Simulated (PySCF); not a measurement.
**GeH2F (SMILES [F][GeH2]): U-r2SCAN/STO-3G**

Aim: the vertical doublet–quartet gap of GeH2F at U-r2SCAN/STO-3G, from 2 runs. The job is set up through a Python script.

The results are computed with PySCF 2.14.0.

8 further runs of the same task are left out: 2 that didn't finish, 6 set aside as unsound or not needed.

### Step 1. The structure to begin with

The species is GeH2F (4 atoms), meant as a doublet with charge 0. As SMILES, `[F][GeH2]`. The coordinates come from a PBE0-D4/def2-TZVP relaxation.

Bond lengths: F1–Ge2 1.745 Å, Ge2–H3 1.549 Å, Ge2–H4 1.549 Å. Angles: F1–Ge2–H3 105.4°, F1–Ge2–H4 105.4°, H3–Ge2–H4 113.3°.

### Step 2. The energy at U-r2SCAN/STO-3G

Contents of calc.py:

```python
# [F][GeH2]
from pyscf import gto, dft

mol = gto.M(
    atom='F 0.138200 -0.585400 1.442000; Ge 0.305700 -0.223200 -0.257100; H -1.078800 -0.527800 -0.882000; H 0.690400 1.276000 -0.323100',
    basis='sto-3g',
    verbose=3,
    max_memory=1860,
    spin=1,
    charge=0,
)

calc0 = dft.UKS(mol)
calc0.xc = 'r2scan'
calc0.conv_tol = 1e-10
calc0.grids.level = 5
calc0.kernel()
if not calc0.converged:
    calc0 = calc0.newton().run(calc0.mo_coeff, calc0.mo_occ)

e_tot = calc0.e_tot
print('E = %.10f Eh' % e_tot)
```

On the command line:

```sh
OMP_NUM_THREADS=1 python calc.py
```

The program printed:

```text
WARN: HOMO -0.405258121147068 >= LUMO -0.405258121147066

converged SCF energy = -2152.62938837018  <S^2> = 0.75084385  2S+1 = 2.0008437
E = -2152.6293883702 Eh
```

It took 11 s on 1 thread of AMD EPYC 7R43 (Zen 3), shared host; peak memory 0.22 GiB.

### Step 3. The quartet

Contents of start.xyz:

```xyz
4

F      0.138200    -0.585400     1.442000
Ge     0.305700    -0.223200    -0.257100
H     -1.078800    -0.527800    -0.882000
H      0.690400     1.276000    -0.323100
```

Contents of job.py:

```python
from pyscf import gto, dft

mol = gto.Mole()
mol.atom = 'start.xyz'
mol.max_memory = 1860
mol.basis = 'sto-3g'
mol.verbose = 4
mol.spin = 3
mol.build()

mf = dft.UKS(mol, xc='r2scan')
mf.grids.level = 5
mf.conv_tol = 1e-10
mf.kernel()
if not mf.converged:
    mf = mf.newton().run(mf.mo_coeff, mf.mo_occ)

e_tot = mf.e_tot
print('E(%s) = %.9f' % ('R2SCAN', e_tot))
```

On the command line:

```sh
OMP_NUM_THREADS=1 python job.py
```

The program printed:

```text
PySCF version 2.14.0

[INPUT] num. atoms = 4
[INPUT] num. electrons = 43
[INPUT] charge = 0
[INPUT] spin (= nelec alpha-beta = 2S) = 3
[INPUT] symmetry False subgroup None
[INPUT] Mole.unit = angstrom
[INPUT] Symbol           X                Y                Z      unit          X                Y                Z       unit  Magmom
[INPUT]  1 F      0.138200000000  -0.585400000000   1.442000000000 AA    0.261160150415  -1.106245673320   2.724985071623 Bohr   0.0
[INPUT]  2 Ge     0.305700000000  -0.223200000000  -0.257100000000 AA    0.577689276280  -0.421786871003  -0.485848586626 Bohr   0.0
[INPUT]  3 H     -1.078800000000  -0.527800000000  -0.882000000000 AA   -2.038636543181  -0.997397448545  -1.666738441866 Bohr   0.0
[INPUT]  4 H      0.690400000000   1.276000000000  -0.323100000000 AA    1.304666916400   2.411290534945  -0.610570510847 Bohr   0.0

nuclear repulsion = 113.015982888999
number of shells = 13
number of NR pGTOs = 75
number of NR cGTOs = 25
basis = sto-3g
ecp = {}

******** <class 'pyscf.dft.uks.UKS'> ********
method = UKS
initial guess = minao
damping factor = 0
level_shift factor = 0
DIIS = <class 'pyscf.scf.diis.CDIIS'>
diis_start_cycle = 1
diis_space = 8
diis_damp = 0
SCF conv_tol = 1e-10
SCF conv_tol_grad = None
SCF max_cycles = 50
direct_scf = True
direct_scf_tol = 1e-13
number electrons alpha = 23  beta = 20
XC library pyscf.dft.libxc version 7.0.0
    S. Lehtola, C. Steigemann, M. J.T. Oliveira, and M. A.L. Marques.,  SoftwareX 7, 1–5 (2018)
XC functionals = r2scan
    J. W. Furness, A. D. Kaplan, J. Ning, J. P. Perdew, and J. Sun.,  J. Phys. Chem. Lett. 11, 8208-8215 (2020)
    J. W. Furness, A. D. Kaplan, J. Ning, J. P. Perdew, and J. Sun.,  J. Phys. Chem. Lett. 11, 9248-9248 (2020)
    J. W. Furness, A. D. Kaplan, J. Ning, J. P. Perdew, and J. Sun.,  J. Phys. Chem. Lett. 11, 8208-8215 (2020)
    J. W. Furness, A. D. Kaplan, J. Ning, J. P. Perdew, and J. Sun.,  J. Phys. Chem. Lett. 11, 9248-9248 (2020)
radial grids:
    Treutler-Ahlrichs [JCP 102, 346 (1995); DOI:10.1063/1.469408] (M4) radial grids

becke partition: Becke, JCP 88, 2547 (1988); DOI:10.1063/1.454033
pruning grids: <function nwchem_prune>
grids dens level: 5
symmetrized grids: False
atomic radii adjust function: <function treutler_atomic_radii_adjust>
small_rho_cutoff = 0
Set gradient conv threshold to 1e-05
tot grids = 135696
init E= -2150.28225347827
[... the frontier-level lines of each cycle are left out ...]


cycle= 1 E= -2152.18017047649  delta_E= -1.9  |g|= 0.338  |ddm|= 2.17


cycle= 2 E= -2150.44816056891  delta_E= 1.73  |g|= 1.39  |ddm|= 4.01


cycle= 3 E= -2151.52301956235  delta_E= -1.07  |g|= 0.938  |ddm|= 2.19


cycle= 4 E= -2152.11310262355  delta_E= -0.59  |g|= 0.478  |ddm|= 3.51


cycle= 5 E= -2152.27270442387  delta_E= -0.16  |g|= 0.267  |ddm|= 1.22


cycle= 6 E= -2152.34754727991  delta_E= -0.0748  |g|= 0.0401  |ddm|= 0.46


cycle= 7 E= -2152.34937583094  delta_E= -0.00183  |g|= 0.0152  |ddm|= 0.101


cycle= 8 E= -2152.34961737097  delta_E= -0.000242  |g|= 0.00398  |ddm|= 0.0301


cycle= 9 E= -2152.34963545892  delta_E= -1.81e-05  |g|= 0.00235  |ddm|= 0.0189


cycle= 10 E= -2152.34963782443  delta_E= -2.37e-06  |g|= 0.00175  |ddm|= 0.00254


cycle= 11 E= -2152.34964079438  delta_E= -2.97e-06  |g|= 4.95e-05  |ddm|= 0.00308


cycle= 12 E= -2152.34964079655  delta_E= -2.17e-09  |g|= 3.84e-05  |ddm|= 0.000141


cycle= 13 E= -2152.34964079776  delta_E= -1.21e-09  |g|= 1.35e-05  |ddm|= 5.34e-05


cycle= 14 E= -2152.34964079792  delta_E= -1.61e-10  |g|= 2.86e-06  |ddm|= 1.85e-05


cycle= 15 E= -2152.34964079793  delta_E= -1.09e-11  |g|= 4.74e-07  |ddm|= 4.1e-06


Extra cycle  E= -2152.34964079791  delta_E= 2.05e-11  |g|= 4.31e-06  |ddm|= 7.86e-06
converged SCF energy = -2152.34964079791  <S^2> = 3.7510357  2S+1 = 4.0005178
E(R2SCAN) = -2152.349640798
```

Run time: 18 s. Hardware: 1 thread of AMD EPYC 7R43 (Zen 3), shared host; peak memory 0.23 GiB.

### Step 4. Outcome

Level: U-r2SCAN/STO-3G.

```
                                        quantity           value
                           doublet: total energy  -2152.62939 Eh
                          doublet: dipole moment          0.30 D
     doublet: HOMO energy (highest over α and β)        -2.14 eV
      doublet: LUMO energy (lowest over α and β)        -0.45 eV
                                   doublet: ⟨S²⟩           0.751
                           quartet: total energy  -2152.34964 Eh
                          quartet: dipole moment          0.44 D
                                   quartet: ⟨S²⟩           3.751
vertical energy of the quartet above the doublet        7.612 eV
```

In words: At this shape the quartet lies 7.61 eV (176 kcal/mol) above the doublet. In a minimal basis such a difference can be off by several eV, whatever the method. Mulliken charges (doublet) run from -0.16 on F1 to +0.34 on Ge2; they depend strongly on the basis.
